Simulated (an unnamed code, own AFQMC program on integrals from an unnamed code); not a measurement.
# The tungsten atom (quintet): quantum Monte Carlo beside coupled cluster, def2-TZVPP, part 2 of 2

unnamed code, Gaussian basis, and an in-house AFQMC program on its integrals; all values are calculated; def2-TZVPP, frozen cores. The steps go on from the part before.

### Step 9. CCSDT(Q) on UHF

in.yaml reads:

```yaml
crystal:
  periodic: [false, false, false]
  atoms:
    - {symbol: W, position_ang: [0.000000, 0.000000, 0.000000]}
basis:
  gaussian: {orbitals: def2-TZVPP}
magnetization: {spin_polarized: true, initial_magnetization: 4}
correlation: {method: ccsdt_q, electrons: outside_noble_gas}
```

The run is started by

```
dft run in.yaml --threads 1 --pin off --events-out ev --progress --plain --max-ram 24576MiB --backend cuda --devices 0, --max-vram 18GiB
```

What it wrote, shortened:

```text
Functional definition: HF
  name "HF"
  cite "Fock, Z. Phys. 61, 126 (1930) doi:10.1007/BF01340294"
  parent pbe
[...]
588 factors; integrals over basis functions are off by at most 6.9e-8 eV
[...]
mean field -1804.70351965 eV, -66.3216310750 hartree, gradient 3.0e-6 eV, S^2 6.263198; 21 other end points of the search recorded, 0 dependent functions left out
determinant -1804.70351965 eV, -66.3216310750 hartree, with singles and doubles -1807.58698579 eV, -66.4275965014 hartree
determinant -1804.62551033 eV, -66.3187642856 hartree, with singles and doubles -1807.56228926 eV, -66.4266889206 hartree
determinant -1803.55152947 eV, -66.2792962170 hartree, with singles and doubles -1806.70393082 eV, -66.3951448296 hartree
determinant -1803.38825471 eV, -66.2732959803 hartree, with singles and doubles -1806.72929476 eV, -66.3960769373 hartree
[...]
determinant -1802.66741984 eV, -66.2468057874 hartree, with singles and doubles -1805.57968690 eV, -66.3538296277 hartree
determinant -1802.29933316 eV, -66.2332788512 hartree, with singles and doubles -1805.37355438 eV, -66.3462543975 hartree
determinant -1804.70351965 eV, -66.3216310750 hartree, with singles and doubles -1807.54827624 eV, -66.4261739516 hartree
determinant -1804.62551033 eV, -66.3187642856 hartree, with singles and doubles -1807.51839153 eV, -66.4250757087 hartree
4 core orbitals not correlated: weight in the atoms' cores, before any rotation towards them, 0.999 or more for the frozen orbitals, at most 0.000 for the correlated occupied ones
reference -1804.70351965 eV, -66.3216310750 hartree; 5, 1 occupied and 47, 51 virtual orbitals, 588 factors
second order -2.49004614 eV of doubles, -0.00000000 eV of singles
cycle   1  -2.70409277 eV  change   -2.1e-1 eV  update   6.8e-2
[...]
cycle  10  -2.99251228 eV  change    2.5e-7 eV  update   8.8e-8
perturbative correction -0.01851864 eV, -0.0006805476 hartree
Total energy: -1807.71455057 eV, -66.4322844206 hartree
```

It took 40 s on 1 × NVIDIA H100 80GB HBM3 with 1 thread of AMD EPYC 7R13 (Zen 3), shared host; peak host memory 1.6 GiB.

From the report: ⟨S²⟩ of the determinant 6.263 (pure quintet: 6.00); correlation -3.0110 eV; T1 0.119; largest double amplitude 0.25.

### Step 10. Phaseless AFQMC, CISD trial on UHF

It reads the integrals that the CCSD(T) run on this determinant wrote.

The run is started by

```
afqmc ham --method phaseless --trial cisd --walkers 4000 --populations 20 --least-time 60 --time-step 0.005 --steps-per-block 50 --equilibration-blocks 40 --max-blocks 4000 --target-error 9e-05 --factor-cut 1e-05 --start spin_pure --seed 5943 --release-times 0.24,0.5,1,1.5 --release-step 0.02 --release-every 3 --taylor-order 6
```

What it wrote:

```text
orbitals 52  electrons 5 1  factors 367 of 367
reference energy -66.32163108 Eh
CCSD correlation -0.10454330 Eh in 17 cycles, weight of the determinant in the CISD state 0.9046
energy of the start -66.425342 Eh
 block  time / (1/Eh)  mean weight  energy / Eh
     1     0.250  1.0001  -66.425839
     2     0.500  0.9999  -66.426938
     3     0.750  1.0000  -66.427762
     4     1.000  0.9999  -66.428490
     5     1.250  0.9999  -66.428986
     6     1.500  0.9998  -66.429769
     7     1.750  1.0002  -66.430357
     8     2.000  1.0000  -66.430459
     9     2.250  1.0000  -66.430522
    10     2.500  1.0000  -66.430634
    13     3.250  1.0001  -66.431076
    16     4.000  1.0000  -66.431517
    19     4.750  1.0001  -66.431369
    22     5.500  1.0000  -66.431538
    25     6.250  1.0001  -66.431521
    28     7.000  1.0000  -66.431731
    31     7.750  0.9999  -66.431718
    34     8.500  1.0000  -66.431833
    37     9.250  1.0001  -66.431795
    40    10.000  1.0002  -66.431736
    43    10.750  1.0000  -66.432268
    46    11.500  0.9999  -66.431092
    49    12.250  1.0002  -66.431622
    52    13.000  0.9996  -66.431972
    55    13.750  1.0000  -66.431458
    58    14.500  1.0000  -66.434379
    61    15.250  1.0002  -66.431882
    64    16.000  1.0002  -66.430986
    67    16.750  0.9998  -66.431227
    70    17.500  1.0000  -66.431348
    73    18.250  1.0000  -66.431577
    76    19.000  1.0000  -66.431204
    79    19.750  1.0002  -66.431411
    82    20.500  0.9995  -66.431066
    85    21.250  1.0000  -66.433026
    88    22.000  0.9999  -66.431387
    91    22.750  1.0000  -66.431251
    94    23.500  1.0003  -66.430993
    97    24.250  1.0001  -66.431050
   100    25.000  1.0000  -66.431123
   103    25.750  0.9999  -66.431342
   106    26.500  1.0000  -66.431750
   109    27.250  1.0003  -66.431209
   112    28.000  1.0000  -66.431064
   115    28.750  0.9995  -66.430968
   118    29.500  0.9996  -66.431237
   121    30.250  0.9999  -66.430965
   124    31.000  1.0001  -66.430694
   127    31.750  0.9999  -66.430774
   130    32.500  1.0002  -66.431150
error from the spread of 20 populations
released: time / (1/Eh)  energy / Eh  error  mean overlap
  0.24  -66.431761  0.000214  0.9977
  0.50  -66.431691  0.000083  0.9980
  1.00  -66.431967  0.000082  0.9949
  1.50  -66.432076  0.000071  0.9931
energy -66.431319 +/- 0.000086 Eh
```

Hardware: 1 × NVIDIA H100 80GB HBM3 with 2 threads of AMD EPYC 7R13 (Zen 3), shared host.

Energy -1807.6883 ± 0.0023 eV. Caveats: constraint bias not in the error.

### Step 11. Phaseless AFQMC, single-determinant trial on UHF

It reads the integrals that the CCSD(T) run on this determinant wrote.

The run is started by

```
afqmc ham --method phaseless --trial hf --walkers 4000 --populations 20 --least-time 40 --time-step 0.005 --steps-per-block 20 --equilibration-blocks 160 --max-blocks 4000 --target-error 0.00045 --factor-cut 1e-05 --start spin_pure --seed 2728 --taylor-order 6
```

What it wrote:

```text
orbitals 52  electrons 5 1  factors 367 of 367
reference energy -66.32163108 Eh
CCSD correlation -0.10454330 Eh in 17 cycles, weight of the determinant in the CISD state 0.9046
energy of the start -66.322539 Eh
 block  time / (1/Eh)  mean weight  energy / Eh
     1     0.100  1.0001  -66.341778
     2     0.200  1.0006  -66.356376
     3     0.300  1.0007  -66.367090
     4     0.400  1.0006  -66.375839
     5     0.500  1.0007  -66.383747
     6     0.600  1.0005  -66.389487
     7     0.700  1.0002  -66.393835
     8     0.800  1.0003  -66.397982
     9     0.900  1.0004  -66.401178
    10     1.000  1.0002  -66.403905
    17     1.700  1.0003  -66.417747
    25     2.500  1.0000  -66.421123
    33     3.300  1.0000  -66.424203
    41     4.100  0.9999  -66.425946
    49     4.900  1.0000  -66.427204
    57     5.700  1.0001  -66.429025
    65     6.500  1.0000  -66.428900
    73     7.300  1.0002  -66.428086
    81     8.100  0.9998  -66.425814
    89     8.900  0.9999  -66.427505
    97     9.700  1.0001  -66.432938
   105    10.500  1.0001  -66.431207
   113    11.300  0.9999  -66.429128
   121    12.100  0.9999  -66.428791
   129    12.900  1.0003  -66.427348
   137    13.700  0.9997  -66.426944
   145    14.500  1.0001  -66.428220
   153    15.300  1.0002  -66.424315
   161    16.100  0.9998  -66.430412
   169    16.900  1.0004  -66.428004
   177    17.700  1.0002  -66.426854
   185    18.500  1.0000  -66.427523
   193    19.300  1.0000  -66.425052
   201    20.100  0.9999  -66.425083
   209    20.900  1.0000  -66.426510
   217    21.700  1.0002  -66.426531
   225    22.500  1.0002  -66.424933
   233    23.300  1.0001  -66.425949
   241    24.100  0.9999  -66.425347
   249    24.900  1.0000  -66.424061
   257    25.700  1.0004  -66.427360
   265    26.500  0.9999  -66.423602
   273    27.300  1.0002  -66.421169
   281    28.100  1.0002  -66.422766
   289    28.900  1.0002  -66.425477
   297    29.700  1.0005  -66.424770
   305    30.500  1.0001  -66.424018
   313    31.300  1.0003  -66.423997
   321    32.100  1.0000  -66.426993
   329    32.900  1.0002  -66.426823
   337    33.700  0.9997  -66.423602
   345    34.500  1.0001  -66.425135
error from the spread of 20 populations
energy -66.425679 +/- 0.000427 Eh
```

Energy -1807.5348 ± 0.0116 eV. Caveats: constraint bias not in the error.

### Step 12. Free-projection AFQMC, CISD trial on UHF

It reads the integrals that the CCSD(T) run on this determinant wrote.

The run is started by

```
afqmc ham --method free --trial cisd --walkers 4000 --time-step 0.03 --max-blocks 4000 --target-error 0.00018 --factor-cut 1e-05 --seed 8153 --times 0,0.3,0.6,1.2,1.8,2.4,3.6,4.8,6 --taylor-order 8
```

What it wrote:

```text
orbitals 52  electrons 5 1  factors 367 of 367
reference energy -66.32163108 Eh
CCSD correlation -0.10454330 Eh in 17 cycles, weight of the determinant in the CISD state 0.9046
repeat  energy at the last time / Eh  error
    10  -66.433093  0.000053
    20  -66.432965  0.000067
time / (1/Eh)  energy / Eh  error  mean overlap
  0.00  -66.426178  0.000007  1.1056
  0.30  -66.429266  0.000013  1.1048
  0.60  -66.430561  0.000018  1.1053
  1.20  -66.431716  0.000024  1.1038
  1.80  -66.432191  0.000027  1.1027
  2.40  -66.432430  0.000031  1.1031
  3.60  -66.432682  0.000046  1.1039
  4.80  -66.432786  0.000052  1.1078
  6.00  -66.432907  0.000060  1.1144
energy -66.432907 +/- 0.000060 Eh
```

Energy -1807.7315 ± 0.0016 eV. Caveats: remainder of the start not in the error; start is not spin pure.

### Step 13. All levels side by side

On the UHF determinant, counted from CCSDT(Q) (a yardstick, not exact):

```csv
level,energy (eV),from CCSDT(Q) (kJ/mol),statistical error (kJ/mol)
HF,-1804.7035,+290.5,
MP2,-1807.1936,+50.3,
CCSD,-1807.5483,+16.0,
CCSD(T),-1807.6947,+1.9,
CCSDT(Q),-1807.7146,0.0,
"Phaseless AFQMC, CISD trial, step 0.005, 4000 walkers",-1807.6883,+2.5,0.2
"Phaseless AFQMC, single-determinant trial, step 0.005, 4000 walkers",-1807.5348,+17.3,1.1
"Free-projection AFQMC, CISD trial, step 0.03, 4000 walkers",-1807.7315,-1.6,0.2
```

The functionals' totals stand on their own zeros and serve differences with other points: PBE -1821.810 eV; r2SCAN -1822.044 eV; PBE0 -1820.732 eV; B3LYP -1821.698 eV; wB97M-V -1818.667 eV; B2PLYP -1815.706 eV.

### Step 14. Results

What follows sums up all 2 parts.

```
                                                      quantity               value
                                  CCSD(T) on UHF from CCSDT(Q)         +1.9 kJ/mol
              Phaseless AFQMC, CISD trial on UHF from CCSDT(Q)   +2.5 ± 0.2 kJ/mol
Phaseless AFQMC, single-determinant trial on UHF from CCSDT(Q)  +17.3 ± 1.1 kJ/mol
        Free-projection AFQMC, CISD trial on UHF from CCSDT(Q)   -1.6 ± 0.2 kJ/mol
```

On UHF the phaseless walk with the CISD trial lies +2.5 kJ/mol from CCSDT(Q), 11 times its error bar. A single-determinant trial moves the result by +14.8 kJ/mol. Free projection has no constraint; at the last time it gives -1.6 ± 0.2 kJ/mol, and from a start that isn't spin pure other spins can mix in. Error bars are statistical and leave out the constraint, the time step and what remains of the start. W carries a core potential, and spin-orbit coupling is left out.
